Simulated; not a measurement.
# Ta (P6_3/mmc): scan of the energy under strain in Python

What does a strain cost in Ta (P6_3/mmc)? A script is to give a scan of the energy under strain; the system is Ta (P6_3/mmc).

Program: an electronic-structure code, driven from Python. Level of theory: DFT PBEsol, plane waves, PAW. These are calculated values, not measurements.

## Step 1: The structure

Symmetry: P6_3/mmc, No. 194, hexagonal system. The conventional cell has a = 2.900 Å, b = 2.900 Å, c = 5.166 Å, α = 90.00°, β = 90.00°, γ = 120.00°. Around Ta (site symmetry -6m2) lie 12 Ta at 2.90 to 3.08 Å.

No structure file is read: the coordinates are typed or built in the script.

## Step 2: The code

Contents of ta_strain.py:

```python
# -*- coding: utf-8 -*-
"""A rhombohedral strain scan of Ta."""

import warnings

import dft
import matplotlib.pyplot as plt
import numpy as np

VECTORS = np.array([
    [2.90037, 0.0, 0.0],
    [-1.45019, 2.5118, 0.0],
    [0.0, 0.0, 5.16627],
])
SITES = [
    ("Ta", [2 / 3, 1 / 3, 0.75]),
    ("Ta", [1 / 3, 2 / 3, 0.25]),
]


def crystal_on(cell):
    crystal = dft.Crystal(lattice=dft.Lattice.of(cell))
    for symbol, position in SITES:
        crystal = crystal.atom(symbol, position)
    return crystal

warnings.simplefilter("ignore", dft.DeckWarning)

# clamped ions: the fractional positions stay as typed
values = np.linspace(-0.05, 0.05, 7)
energies = []
for d in values:
    strain = d / 2 * (np.ones((3, 3)) - np.eye(3))
    cell = VECTORS @ (np.eye(3) + strain)
    model = (
        crystal_on(cell).calculation()
        .functional("pbesol")
        .basis(17 * dft.Ha)
        .occupations("gaussian")  # fractional filling near the Fermi level
        .kpoints(14, 14, 7)
        .stress()  # GPa
    )
    r = model.run(threads=1).report
    energies.append(r["free_energy_ev"] / len(SITES))
    s = r["stress_gpa"]
    print(f"d = {d:+.4f}  stress xx yy zz xy (GPa, compression positive): {s[0][0]:8.3f} {s[1][1]:8.3f} {s[2][2]:8.3f} {s[0][1]:8.3f}")
energies = np.array(energies)

for value, e in zip(values, energies):
    print(f"strain {value:7.3f}   E - Emin = {1000 * (e - energies.min()):9.3f} meV/atom")
plt.figure(figsize=(4.5, 3))
plt.plot(values, 1000 * (energies - energies.min()), "o-")
plt.xlabel("strain")
plt.ylabel("meV/atom")
plt.tight_layout()
plt.savefig("strain.png", dpi=100)
curvature = 2 * np.polyfit(values, energies, 3)[1]
volume = abs(np.linalg.det(VECTORS)) / len(SITES)
print(f"d2E/dd2 over the volume: {curvature / volume * 160.21766:.1f} GPa")
```

## Step 3: What the engine is handed

The package turns the script's settings into the engine's input (first run):

```yaml
crystal:
  lattice:
    - [2.90037, -0.07250925000000001, -0.07250925000000001]
    - [-1.512985, 2.54805475, -0.02654025]
    - [-0.12915675000000001, -0.12915675000000001, 5.16627]
  atoms:
    - { symbol: Ta, position: [0.6666666666666666, 0.3333333333333333, 0.75] }
    - { symbol: Ta, position: [0.3333333333333333, 0.6666666666666666, 0.25] }
basis:
  ecutwfc: 462.593566181796
kpoints:
  mp_grid:
    grid: [14, 14, 7]
hamiltonian:
  xc: pbesol
scf:
  occupations:
    method: gaussian
output:
  stress: true
```

## Step 4: Launch

Command:

```console
$ python ta_strain.py
```

Standard output:

```text
d = -0.0500  stress xx yy zz xy (GPa, compression positive):   -6.156   -6.516   -7.328    2.043
d = -0.0333  stress xx yy zz xy (GPa, compression positive):   -6.577   -6.648   -7.292    1.534
d = -0.0167  stress xx yy zz xy (GPa, compression positive):   -6.765   -6.756   -7.315    0.684
d = +0.0000  stress xx yy zz xy (GPa, compression positive):   -6.803   -6.803   -7.309    0.000
d = +0.0167  stress xx yy zz xy (GPa, compression positive):   -6.747   -6.764   -7.278   -0.549
d = +0.0333  stress xx yy zz xy (GPa, compression positive):   -6.589   -6.583   -7.260   -0.973
d = +0.0500  stress xx yy zz xy (GPa, compression positive):   -6.182   -6.114   -7.624   -1.236
strain  -0.050   E - Emin =     5.272 meV/atom
strain  -0.033   E - Emin =     9.357 meV/atom
strain  -0.017   E - Emin =    12.237 meV/atom
strain   0.000   E - Emin =    13.531 meV/atom
strain   0.017   E - Emin =    12.063 meV/atom
strain   0.033   E - Emin =     7.581 meV/atom
strain   0.050   E - Emin =     0.000 meV/atom
d2E/dd2 over the volume: -73.5 GPa
```

Run time: 2.6 min. Hardware: 1 thread of Arm Neoverse V1, shared host; peak memory 0.74 GiB.

## Step 5: What changed from run to run

The engine's inputs for some of the other runs:

Run 5, against run 1:

```diff
@@ -3,3 +3,3 @@
-    - [2.90037, -0.07250925000000001, -0.07250925000000001]
-    - [-1.512985, 2.54805475, -0.02654025]
-    - [-0.12915675000000001, -0.12915675000000001, 5.16627]
+    - [2.90037, 0.024169749999999997, 0.024169749999999997]
+    - [-1.4292583333333335, 2.4997150833333333, 0.008846749999999999]
+    - [0.043052249999999986, 0.043052249999999986, 5.16627]
```

Run 6, against run 1:

```diff
@@ -3,3 +3,3 @@
-    - [2.90037, -0.07250925000000001, -0.07250925000000001]
-    - [-1.512985, 2.54805475, -0.02654025]
-    - [-0.12915675000000001, -0.12915675000000001, 5.16627]
+    - [2.90037, 0.048339499999999994, 0.048339499999999994]
+    - [-1.4083266666666667, 2.487630166666667, 0.017693499999999997]
+    - [0.08610449999999997, 0.08610449999999997, 5.16627]
```

Run 7, against run 1:

```diff
@@ -3,3 +3,3 @@
-    - [2.90037, -0.07250925000000001, -0.07250925000000001]
-    - [-1.512985, 2.54805475, -0.02654025]
-    - [-0.12915675000000001, -0.12915675000000001, 5.16627]
+    - [2.90037, 0.07250925000000001, 0.07250925000000001]
+    - [-1.3873950000000002, 2.47554525, 0.02654025]
+    - [0.12915675000000001, 0.12915675000000001, 5.16627]
```

## Step 6: The runs side by side

The 7 runs, in the order started:

| run | strain | energy from run 7 (meV/atom) | pressure (GPa) | SCF cycles | CPU time (s) |
| --- | --- | --- | --- | --- | --- |
| 1 | -0.050 | 5.27 | -6.67 | 6 | 23 |
| 2 | -0.033 | 9.36 | -6.84 | 6 | 23 |
| 3 | -0.017 | 12.24 | -6.95 | 6 | 23 |
| 4 | 0.000 | 13.53 | -6.97 | 6 | 3.3 |
| 5 | 0.017 | 12.06 | -6.93 | 6 | 23 |
| 6 | 0.033 | 7.58 | -6.81 | 6 | 23 |
| 7 | 0.050 | 0.00 | -6.64 | 6 | 22 |

Energies are free energies F = E - TS of the smeared occupations. 

## Step 7: What came out

| quantity | value |
| --- | --- |
| curvature under the strain | -73.5 GPa |
| runs compared | 7 |
| range of energy | 13.53 meV/atom |
| lowest point, strain | 0.050 |

Against the unstrained cell the energy per atom changes by -8.26 meV at one end of the scan and -13.53 meV at the other, and its second derivative over the volume is -73.5 GPa. Notes:
- The run is spin-unpolarised.
- The curvature belongs to this strain pattern and to the cell's stress; it equals a single elastic constant only for simple patterns.
- In a metal a curvature from energy changes of a few meV or less hangs on mesh and smearing, in size and even in sign.
- Spin-orbit coupling, which matters for elements this heavy, is left out.
- At these settings the cell as given stands under about -7 GPa, so it isn't at this functional's equilibrium volume.
- This isn't the structure that Ta takes at ambient conditions.
- The ions keep their fractional positions (clamped ions). Whether this is the phase that is stable at ambient conditions was not tested.
